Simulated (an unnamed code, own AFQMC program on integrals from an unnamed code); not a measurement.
**InO₂ (quartet): AFQMC on the coupled-cluster ladder, def2-SVP**

How near does AFQMC come to the top of the ladder for InO₂ (quartet)?

The runs use the unnamed code, Gaussian basis, and an in-house AFQMC program on its integrals; all values are calculated; def2-SVP, frozen cores.

The runs, in order: PBE (unrestricted); CCSD(T) on UHF; r2SCAN (unrestricted); PBE0 (unrestricted); B3LYP (unrestricted); wB97M-V (unrestricted); B2PLYP (unrestricted); CCSDT(Q) on UHF; CCSD(T) on UHF; CCSD(T) on UHF; PBE (unrestricted); r2SCAN (unrestricted); PBE0 (unrestricted); B3LYP (unrestricted); wB97M-V (unrestricted); B2PLYP (unrestricted); Phaseless AFQMC, CISD trial on UHF.

18 further runs of the same task are left out: 2 that didn't finish, 16 set aside as unsound or not needed.

### Step 1. What is computed

The geometry is a PBE0/def2-TZVP stationary point (not a proven minimum). No spin-orbit coupling is included. Elements past krypton take def2 core potentials.

3 atoms, charge 0, spin multiplicity 4.

Atoms are counted from 1 here; the program's logs count them from 0.

Bond lengths: In1–O2 2.055 Å, In1–O3 2.055 Å. Angles: O2–In1–O3 112.6°.

As a file:

```
atom    x (Å)     y (Å)     z (Å)
 In1  0.00000  -0.24839   0.00000
  O2  0.00000   0.89126  -1.70972
  O3  0.00000   0.89126   1.70972
```

### Step 2. PBE (unrestricted)

Input file in.yaml:

```yaml
crystal:
  periodic: [false, false, false]
  atoms:
    - {symbol: In, position_ang: [0.000000, -0.248386, 0.000000]}
    - {symbol: O, position_ang: [0.000000, 0.891259, -1.709721]}
    - {symbol: O, position_ang: [0.000000, 0.891259, 1.709721]}
basis:
  gaussian: {orbitals: def2-SVP}
magnetization: {spin_polarized: true, initial_magnetization: 3}
hamiltonian: {xc: {name: PBE}}
output: {orbitals: {seedname: orbitals}}
```

The run is started by

```bash
> dft run in.yaml --threads 1 --pin off --events-out ev --progress --plain --max-ram 5120MiB --backend cpu
```

Output:

```text
Functional definition: PBE
  name "PBE"
  cite "Perdew, Burke & Ernzerhof, Phys. Rev. Lett. 77, 3865 (1996) doi:10.1103/PhysRevLett.77.3865"
  parent pbe
  parameter kappa = 0.804
  parameter beta = 0.06672455060314922
  exchange = pbe_x(kappa = kappa, mu = beta*pi^2/3)
  correlation = pbe_c(beta = beta)
602 factors; their error is unknown
mean field evaluation 1: about -9249.9416 eV, gradient 3.5e1 eV
mean field evaluation 2: about -9181.2652 eV, gradient 1.2e2 eV
mean field evaluation 4: about -9255.4492 eV, gradient 4.7e0 eV
mean field evaluation 8: about -9255.5858 eV, gradient 1.5e0 eV
mean field evaluation 16: about -9255.5867 eV, gradient 3.6e-2 eV
mean field evaluation 32: about -9255.6414 eV, gradient 1.3e-4 eV
mean field evaluation 64: about -9255.3568 eV, gradient 3.1e-4 eV
mean field evaluation 96: about -9255.6387 eV, gradient 4.8e-2 eV
mean field evaluation 128: about -9255.6301 eV, gradient 7.8e-1 eV
mean field evaluation 160: about -9255.1503 eV, gradient 4.0e-1 eV
mean field evaluation 192: about -9255.1203 eV, gradient 1.0e-1 eV
mean field -9255.64141922 eV, -340.1385484573 hartree, gradient 5.3e-6 eV, S^2 3.766045; 22 other end points of the search recorded, 0 dependent functions left out
reference -9255.64145807 eV, -340.1385498851 hartree; 20, 17 occupied and 34, 37 virtual orbitals, 602 factors
Total energy: -9255.64145807 eV, -340.1385498851 hartree
```

It took 14 s on 1 thread of AMD EPYC 7R13 (Zen 3), shared host; peak memory 1.9 GiB.

From the report: ⟨S²⟩ of the determinant 3.766 (pure quartet: 3.75).

### Step 3. CCSD(T) on UHF

in.yaml, as its differences from that of step 2:

```diff
@@ -9,3 +9,2 @@
 magnetization: {spin_polarized: true, initial_magnetization: 3}
-hamiltonian: {xc: {name: PBE}}
-output: {orbitals: {seedname: orbitals}}
+correlation: {method: ccsd_t, electrons: outside_noble_gas, hamiltonian_folder: ham}
```

The run is started by

```bash
> dft run in.yaml --threads 1 --pin off --events-out ev --progress --plain --max-ram 15360MiB --backend cuda --devices 0, --max-vram 18GiB
```

Output, shortened:

```text
Functional definition: HF
  name "HF"
  cite "Fock, Z. Phys. 61, 126 (1930) doi:10.1007/BF01340294"
  parent pbe
[...]
591 factors; integrals over basis functions are off by at most 2.4e-4 eV
[...]
mean field -9216.73799150 eV, -338.7088738582 hartree, gradient 2.3e-6 eV, S^2 3.800948; 23 other end points of the search recorded, 0 dependent functions left out
determinant -9216.73799150 eV, -338.7088738582 hartree, with singles and doubles -9226.08891987 eV, -339.0525141375 hartree
determinant -9216.66615186 eV, -338.7062338003 hartree, with singles and doubles -9226.03043278 eV, -339.0503647768 hartree
determinant -9216.54881721 eV, -338.7019218315 hartree, with singles and doubles -9225.88477049 eV, -339.0450117862 hartree
determinant -9214.24323079 eV, -338.6171930931 hartree, with singles and doubles -9224.64537102 eV, -338.9994646958 hartree
[...]
determinant -9213.31879172 eV, -338.5832205841 hartree, with singles and doubles -9222.60543996 eV, -338.9244986122 hartree
determinant -9216.73799150 eV, -338.7088738582 hartree, with singles and doubles -9226.09286484 eV, -339.0526591124 hartree
determinant -9216.66615186 eV, -338.7062338003 hartree, with singles and doubles -9226.03522418 eV, -339.0505408572 hartree
determinant -9216.54881721 eV, -338.7019218315 hartree, with singles and doubles -9225.88775786 eV, -339.0451215701 hartree
11 core orbitals not correlated, not the lowest: weight in the atoms' cores, before any rotation towards them, 0.527 or more for the frozen orbitals, at most 0.468 for the correlated occupied ones
reference -9216.73799150 eV, -338.7088738582 hartree; 9, 6 occupied and 34, 37 virtual orbitals, 591 factors
second order -8.62474202 eV of doubles, -0.00000000 eV of singles
cycle   1  -9.35486865 eV  change    4.7e-6 eV  update   3.4e-6
perturbative correction -0.21219633 eV, -0.0077980714 hartree
Total energy: -9226.30505648 eV, -339.0604570113 hartree
```

Run time: 37 s. Hardware: 1 × NVIDIA H100 80GB HBM3 with 1 thread of AMD EPYC 7R13 (Zen 3), shared host; peak host memory 1.9 GiB.

From the report: ⟨S²⟩ of the determinant 3.801 (pure quartet: 3.75); correlation -9.5671 eV; T1 0.024; largest double amplitude 0.03.

This run also writes the integrals to the folder ham.

### Step 4. r2SCAN (unrestricted)

in.yaml, as its differences from that of step 3:

```diff
@@ -9,2 +9,2 @@
 magnetization: {spin_polarized: true, initial_magnetization: 3}
-correlation: {method: ccsd_t, electrons: outside_noble_gas, hamiltonian_folder: ham}
+hamiltonian: {xc: {name: r2SCAN}}
```

The run is started by

```bash
> dft run in.yaml --threads 1 --pin off --events-out ev --progress --plain --max-ram 5120MiB --backend cpu
```

Output, shortened:

```text
Functional definition: r2SCAN
  name "r2SCAN"
  cite "Furness, Kaplan, Ning, Perdew & Sun, J. Phys. Chem. Lett. 11, 8208 (2020) doi:10.1021/acs.jpclett.0c02405"
  cite "Furness, Kaplan, Ning, Perdew & Sun, J. Phys. Chem. Lett. 11, 9248 (2020) doi:10.1021/acs.jpclett.0c03077"
  parent r2scan
[...]
602 factors; their error is unknown
[...]
mean field -9259.76441597 eV, -340.2900657930 hartree, gradient 3.0e-6 eV, S^2 3.769985; 19 other end points of the search recorded, 0 dependent functions left out
reference -9259.76443362 eV, -340.2900664418 hartree; 20, 17 occupied and 34, 37 virtual orbitals, 602 factors
Total energy: -9259.76443362 eV, -340.2900664418 hartree
```

It took 30 s on 1 thread of AMD EPYC 7R13 (Zen 3), shared host; peak memory 1.9 GiB.

From the report: ⟨S²⟩ of the determinant 3.770 (pure quartet: 3.75).

### Step 5. PBE0 (unrestricted)

in.yaml, as its differences from that of step 4:

```diff
@@ -9,2 +9,3 @@
 magnetization: {spin_polarized: true, initial_magnetization: 3}
-hamiltonian: {xc: {name: r2SCAN}}
+hamiltonian: {xc: {name: PBE0}}
+output: {orbitals: {seedname: orbitals}}
```

Same command.

Output, shortened:

```text
Functional definition: PBE0
  name "PBE0"
  cite "Adamo & Barone, J. Chem. Phys. 110, 6158 (1999) doi:10.1063/1.478522"
  cite "Perdew, Burke & Ernzerhof, Phys. Rev. Lett. 77, 3865 (1996) doi:10.1103/PhysRevLett.77.3865"
  parent pbe
[...]
591 factors; integrals over basis functions are off by at most 2.4e-4 eV
[...]
mean field -9255.35102703 eV, -340.1278767411 hartree, gradient 6.5e-6 eV, S^2 3.767985; 7 other end points of the search recorded, 0 dependent functions left out
reference -9255.35105603 eV, -340.1278778067 hartree; 20, 17 occupied and 34, 37 virtual orbitals, 591 factors
Total energy: -9255.35105603 eV, -340.1278778067 hartree
```

It took 6 s on 1 thread of AMD EPYC 7R13 (Zen 3), shared host; peak memory 1.9 GiB.

From the report: ⟨S²⟩ of the determinant 3.768 (pure quartet: 3.75).

### Step 6. B3LYP (unrestricted)

in.yaml, as its differences from that of step 5:

```diff
@@ -9,3 +9,2 @@
 magnetization: {spin_polarized: true, initial_magnetization: 3}
-hamiltonian: {xc: {name: PBE0}}
-output: {orbitals: {seedname: orbitals}}
+hamiltonian: {xc: {name: B3LYP}}
```

Launched as before.

Output, shortened:

```text
Functional definition: B3LYP
  name "B3LYP"
  cite "Stephens, Devlin, Chabalowski & Frisch, J. Phys. Chem. 98, 11623 (1994) doi:10.1021/j100096a001"
  cite "Becke, Phys. Rev. A 38, 3098 (1988) doi:10.1103/PhysRevA.38.3098"
  cite "Lee, Yang & Parr, Phys. Rev. B 37, 785 (1988) doi:10.1103/PhysRevB.37.785"
  cite "Vosko, Wilk & Nusair, Can. J. Phys. 58, 1200 (1980) doi:10.1139/p80-159"
[...]
591 factors; integrals over basis functions are off by at most 2.4e-4 eV
[...]
mean field -9261.49872223 eV, -340.3538003726 hartree, gradient 3.5e-6 eV, S^2 3.767326; 12 other end points of the search recorded, 0 dependent functions left out
reference -9261.49892240 eV, -340.3538077288 hartree; 20, 17 occupied and 34, 37 virtual orbitals, 591 factors
Total energy: -9261.49892240 eV, -340.3538077288 hartree
```

Wall time 12 s (1 thread of AMD EPYC 7R13 (Zen 3), shared host); peak memory 1.9 GiB.

From the report: ⟨S²⟩ of the determinant 3.767 (pure quartet: 3.75).

### Step 7. wB97M-V (unrestricted)

in.yaml, as its differences from that of step 6:

```diff
@@ -9,2 +9,3 @@
 magnetization: {spin_polarized: true, initial_magnetization: 3}
-hamiltonian: {xc: {name: B3LYP}}
+hamiltonian: {xc: {name: wB97M-V}}
+output: {orbitals: {seedname: orbitals}}
```

The command is unchanged.

Output, shortened:

```text
Functional definition: wB97M-V
  name "wB97M-V"
  cite "Mardirossian & Head-Gordon, J. Chem. Phys. 144, 214110 (2016) doi:10.1063/1.4952647"
  cite "Becke, J. Chem. Phys. 107, 8554 (1997) doi:10.1063/1.475007"
  cite "Vydrov & Van Voorhis, J. Chem. Phys. 133, 244103 (2010) doi:10.1063/1.3521275"
  # Of w^i u^j: cxij and so on, Table III.
[...]
  gx(w, u) = 1 - cx + cx01*u + cx10*w
  gss(w, u) = css00 + css04*u^4 + css10*w + css20*w^2 + css43*w^4*u^3
  gos(w, u) = cos00 + cos10*w + (cos20 + cos21*u)*w^2 + (cos60 + cos61*u)*w^6
[...]
      + integral(e_c_pw_mod_opposite_spin*gos(b97_w_opposite, b97_u_opposite)) + vv10(b, c)
591 factors; integrals over basis functions are off by at most 2.4e-4 eV
129 factors; integrals over basis functions are off by at most 7.1e-6 eV
[...]
mean field -9256.99625143 eV, -340.1883376225 hartree, gradient 4.5e-6 eV, S^2 3.774200; 6 other end points of the search recorded, 0 dependent functions left out
reference -9256.99629617 eV, -340.1883392669 hartree; 20, 17 occupied and 34, 37 virtual orbitals, 591 factors
Total energy: -9256.99629617 eV, -340.1883392669 hartree
```

Run time: 23 s. Hardware: 1 thread of AMD EPYC 7R13 (Zen 3), shared host; peak memory 1.9 GiB.

From the report: ⟨S²⟩ of the determinant 3.774 (pure quartet: 3.75).

### Step 8. B2PLYP (unrestricted)

in.yaml, as its differences from that of step 7:

```diff
@@ -9,3 +9,3 @@
 magnetization: {spin_polarized: true, initial_magnetization: 3}
-hamiltonian: {xc: {name: wB97M-V}}
-output: {orbitals: {seedname: orbitals}}
+hamiltonian: {xc: {name: B2PLYP}}
+correlation: {electrons: outside_noble_gas}
```

Launched as before.

Output, shortened:

```text
Functional definition: B2PLYP
  name "B2PLYP"
  cite "Grimme, J. Chem. Phys. 124, 034108 (2006) doi:10.1063/1.2148954"
  cite "Becke, Phys. Rev. A 38, 3098 (1988) doi:10.1103/PhysRevA.38.3098"
  cite "Lee, Yang & Parr, Phys. Rev. B 37, 785 (1988) doi:10.1103/PhysRevB.37.785"
[...]
591 factors; integrals over basis functions are off by at most 2.4e-4 eV
[...]
mean field -9245.60849534 eV, -339.7698453052 hartree, gradient 1.3e-9 eV, S^2 3.780798; 10 other end points of the search recorded, 0 dependent functions left out
11 core orbitals not correlated, not the lowest: weight in the atoms' cores, before any rotation towards them, 0.620 or more for the frozen orbitals, at most 0.374 for the correlated occupied ones
reference -9245.60861979 eV, -339.7698498787 hartree; 9, 6 occupied and 34, 37 virtual orbitals, 591 factors
second order -10.84525120 eV of doubles, -0.00000000 eV of singles
Total energy: -9248.53683761 eV, -339.8774598989 hartree
```

Wall time 18 s (1 thread of AMD EPYC 7R13 (Zen 3), shared host); peak memory 1.9 GiB.

From the report: ⟨S²⟩ of the determinant 3.781 (pure quartet: 3.75).

### Step 9. CCSDT(Q) on UHF

in.yaml, as its differences from that of step 8:

```diff
@@ -9,3 +9,2 @@
 magnetization: {spin_polarized: true, initial_magnetization: 3}
-hamiltonian: {xc: {name: B2PLYP}}
-correlation: {electrons: outside_noble_gas}
+correlation: {method: ccsdt_q, electrons: outside_noble_gas}
```

The run is started by

```bash
> dft run in.yaml --threads 1 --pin off --events-out ev --progress --plain --max-ram 15360MiB --backend cuda --devices 0, --max-vram 18GiB
```

Output, shortened:

```text
Functional definition: HF
  name "HF"
  cite "Fock, Z. Phys. 61, 126 (1930) doi:10.1007/BF01340294"
  parent pbe
[...]
1052 factors; integrals over basis functions are off by at most 9.4e-8 eV
[...]
mean field -9216.73835521 eV, -338.7088872244 hartree, gradient 1.7e-6 eV, S^2 3.800947; 23 other end points of the search recorded, 0 dependent functions left out
determinant -9216.73835521 eV, -338.7088872244 hartree, with singles and doubles -9226.08930364 eV, -339.0525282410 hartree
determinant -9216.66651520 eV, -338.7062471525 hartree, with singles and doubles -9226.03081598 eV, -339.0503788591 hartree
determinant -9216.54918001 eV, -338.7019351641 hartree, with singles and doubles -9225.88515379 eV, -339.0450258722 hartree
determinant -9214.24358079 eV, -338.6172059554 hartree, with singles and doubles -9224.64574662 eV, -338.9994784987 hartree
[...]
determinant -9216.73835521 eV, -338.7088872244 hartree, with singles and doubles -9226.09324871 eV, -339.0526732196 hartree
determinant -9216.66651520 eV, -338.7062471525 hartree, with singles and doubles -9226.03560740 eV, -339.0505549405 hartree
determinant -9216.54918001 eV, -338.7019351641 hartree, with singles and doubles -9225.88814127 eV, -339.0451356601 hartree
11 core orbitals not correlated, not the lowest: weight in the atoms' cores, before any rotation towards them, 0.527 or more for the frozen orbitals, at most 0.468 for the correlated occupied ones
reference -9216.73835521 eV, -338.7088872244 hartree; 9, 6 occupied and 34, 37 virtual orbitals, 1052 factors
second order -8.62478021 eV of doubles, -0.00000000 eV of singles
cycle   1  -8.98285988 eV  change   -3.6e-1 eV  update   1.0e-1
[...]
cycle  37  -9.60602975 eV  change    6.9e-7 eV  update   1.9e-6
perturbative correction -0.03218489 eV, -0.0011827728 hartree
Total energy: -9226.37656985 eV, -339.0630850793 hartree
```

Run time: 77 s. Hardware: 1 × NVIDIA H100 80GB HBM3 with 1 thread of AMD EPYC 7R13 (Zen 3), shared host; peak host memory 1.9 GiB.

From the report: ⟨S²⟩ of the determinant 3.801 (pure quartet: 3.75); correlation -9.6382 eV; T1 0.026; largest double amplitude 0.04.

### Step 10. CCSD(T) on UHF

in.yaml, as its differences from that of step 9:

```diff
@@ -7,4 +7,4 @@
 basis:
-  gaussian: {orbitals: def2-SVP}
+  gaussian: {orbitals: def2-TZVPP}
 magnetization: {spin_polarized: true, initial_magnetization: 3}
-correlation: {method: ccsdt_q, electrons: outside_noble_gas}
+correlation: {method: ccsd_t, electrons: outside_noble_gas}
```

The command is unchanged.

Output, shortened:

```text
Functional definition: HF
  name "HF"
  cite "Fock, Z. Phys. 61, 126 (1930) doi:10.1007/BF01340294"
  parent pbe
[...]
893 factors; integrals over basis functions are off by at most 8.7e-4 eV
[...]
mean field -9222.32223251 eV, -338.9140909302 hartree, gradient 1.2e-6 eV, S^2 3.803697; 24 other end points of the search recorded, 0 dependent functions left out
determinant -9222.32223251 eV, -338.9140909302 hartree, with singles and doubles -9234.38842544 eV, -339.3575153417 hartree
determinant -9222.12075693 eV, -338.9066868392 hartree, with singles and doubles -9234.18337578 eV, -339.3499799058 hartree
determinant -9219.76942018 eV, -338.8202768073 hartree, with singles and doubles -9232.75835656 eV, -339.2976114154 hartree
determinant -9219.69691879 eV, -338.8176124304 hartree, with singles and doubles -9232.42867364 eV, -339.2854957913 hartree
[...]
determinant -9219.11744363 eV, -338.7963171111 hartree, with singles and doubles -9231.26142442 eV, -339.2426001737 hartree
determinant -9219.01486171 eV, -338.7925472950 hartree, with singles and doubles -9231.09894120 eV, -339.2366290256 hartree
determinant -9222.32223251 eV, -338.9140909302 hartree, with singles and doubles -9234.39327817 eV, -339.3576936763 hartree
determinant -9222.12075693 eV, -338.9066868392 hartree, with singles and doubles -9234.18195790 eV, -339.3499277996 hartree
11 core orbitals not correlated, not the lowest: weight in the atoms' cores, before any rotation towards them, 0.645 or more for the frozen orbitals, at most 0.349 for the correlated occupied ones
reference -9222.32223251 eV, -338.9140909302 hartree; 9, 6 occupied and 92, 95 virtual orbitals, 893 factors
second order -11.42306018 eV of doubles, -0.00000000 eV of singles
cycle   1  -12.07104597 eV  change   -3.1e-7 eV  update   2.9e-6
perturbative correction -0.42264216 eV, -0.0155318127 hartree
Total energy: -9234.81592063 eV, -339.3732255003 hartree
```

Wall time 32 s (1 × NVIDIA H100 80GB HBM3 with 1 thread of AMD EPYC 7R13 (Zen 3), shared host); peak host memory 1.9 GiB.

From the report: ⟨S²⟩ of the determinant 3.804 (pure quartet: 3.75); correlation -12.4937 eV; T1 0.021; largest double amplitude 0.03.

### Step 11. CCSD(T) on UHF

in.yaml, as its differences from that of step 10:

```diff
@@ -7,3 +7,3 @@
 basis:
-  gaussian: {orbitals: def2-TZVPP}
+  gaussian: {orbitals: "def2-QZVPP.json"}
 magnetization: {spin_polarized: true, initial_magnetization: 3}
```

The command is unchanged.

Output, shortened:

```text
Functional definition: HF
  name "HF"
  cite "Fock, Z. Phys. 61, 126 (1930) doi:10.1007/BF01340294"
  parent pbe
[...]
1264 factors; integrals over basis functions are off by at most 6.8e-4 eV
[...]
mean field -9222.55252077 eV, -338.9225538678 hartree, gradient 2.3e-6 eV, S^2 3.804391; 21 other end points of the search recorded, 0 dependent functions left out
determinant -9222.55252077 eV, -338.9225538678 hartree, with singles and doubles -9235.69006056 eV, -339.4053495501 hartree
determinant -9222.35247693 eV, -338.9152023923 hartree, with singles and doubles -9235.48808428 eV, -339.3979270586 hartree
determinant -9219.98437308 eV, -338.8281761807 hartree, with singles and doubles -9233.96854956 eV, -339.3420851877 hartree
determinant -9219.92829233 eV, -338.8261152513 hartree, with singles and doubles -9233.64316958 eV, -339.3301276940 hartree
[...]
determinant -9219.33728211 eV, -338.8043960262 hartree, with singles and doubles -9232.46401481 eV, -339.2867945554 hartree
determinant -9219.27971981 eV, -338.8022806507 hartree, with singles and doubles -9232.44614845 eV, -339.2861379787 hartree
determinant -9222.55252077 eV, -338.9225538678 hartree, with singles and doubles -9235.55207653 eV, -339.4002787306 hartree
determinant -9222.35247693 eV, -338.9152023923 hartree, with singles and doubles -9235.34532460 eV, -339.3926807371 hartree
11 core orbitals not correlated, not the lowest: weight in the atoms' cores, before any rotation towards them, 0.648 or more for the frozen orbitals, at most 0.347 for the correlated occupied ones
reference -9222.55252077 eV, -338.9225538678 hartree; 9, 6 occupied and 176, 179 virtual orbitals, 1264 factors
second order -12.47233521 eV of doubles, -0.00000000 eV of singles
cycle   1  -12.99955517 eV  change    5.9e-7 eV  update   2.8e-6
perturbative correction -0.50018416 eV, -0.0183814289 hartree
Total energy: -9236.05226011 eV, -339.4186601380 hartree
```

Wall time 61 s (1 × NVIDIA H100 80GB HBM3 with 1 thread of AMD EPYC 7R13 (Zen 3), shared host); peak host memory 1.9 GiB.

From the report: ⟨S²⟩ of the determinant 3.804 (pure quartet: 3.75); correlation -13.4997 eV; T1 0.021; largest double amplitude 0.02.

### Step 12. PBE (unrestricted)

in.yaml, as its differences from that of step 11:

```diff
@@ -7,4 +7,5 @@
 basis:
-  gaussian: {orbitals: "def2-QZVPP.json"}
+  gaussian: {orbitals: def2-TZVP}
 magnetization: {spin_polarized: true, initial_magnetization: 3}
-correlation: {method: ccsd_t, electrons: outside_noble_gas}
+hamiltonian: {xc: {name: PBE}}
+output: {orbitals: {seedname: orbitals}}
```

The run is started by

```bash
> dft run in.yaml --threads 1 --pin off --events-out ev --progress --plain --max-ram 5120MiB --backend cpu
```

Output, shortened:

```text
Functional definition: PBE
  name "PBE"
  cite "Perdew, Burke & Ernzerhof, Phys. Rev. Lett. 77, 3865 (1996) doi:10.1103/PhysRevLett.77.3865"
  parent pbe
[...]
690 factors; their error is unknown
[...]
mean field -9261.08175151 eV, -340.3384769813 hartree, gradient 3.3e-6 eV, S^2 3.763511; 19 other end points of the search recorded, 0 dependent functions left out
reference -9261.08179893 eV, -340.3384787239 hartree; 20, 17 occupied and 92, 95 virtual orbitals, 690 factors
Total energy: -9261.08179893 eV, -340.3384787239 hartree
```

Run time: 39 s. Hardware: 1 thread of AMD EPYC 7R13 (Zen 3), shared host; peak memory 1.9 GiB.

From the report: ⟨S²⟩ of the determinant 3.764 (pure quartet: 3.75).

### Step 13. r2SCAN (unrestricted)

in.yaml, as its differences from that of step 12:

```diff
@@ -9,3 +9,2 @@
 magnetization: {spin_polarized: true, initial_magnetization: 3}
-hamiltonian: {xc: {name: PBE}}
-output: {orbitals: {seedname: orbitals}}
+hamiltonian: {xc: {name: r2SCAN}}
```

Launched as before.

Output, shortened:

```text
Functional definition: r2SCAN
  name "r2SCAN"
  cite "Furness, Kaplan, Ning, Perdew & Sun, J. Phys. Chem. Lett. 11, 8208 (2020) doi:10.1021/acs.jpclett.0c02405"
  cite "Furness, Kaplan, Ning, Perdew & Sun, J. Phys. Chem. Lett. 11, 9248 (2020) doi:10.1021/acs.jpclett.0c03077"
  parent r2scan
[...]
690 factors; their error is unknown
[...]
mean field -9265.28872002 eV, -340.4930802226 hartree, gradient 3.4e-6 eV, S^2 3.770296; 12 other end points of the search recorded, 0 dependent functions left out
reference -9265.28873802 eV, -340.4930808839 hartree; 20, 17 occupied and 92, 95 virtual orbitals, 690 factors
Total energy: -9265.28873802 eV, -340.4930808839 hartree
```

It took 91 s on 1 thread of AMD EPYC 7R13 (Zen 3), shared host; peak memory 1.9 GiB.

From the report: ⟨S²⟩ of the determinant 3.770 (pure quartet: 3.75).

(Continued in part 2 of 2.)
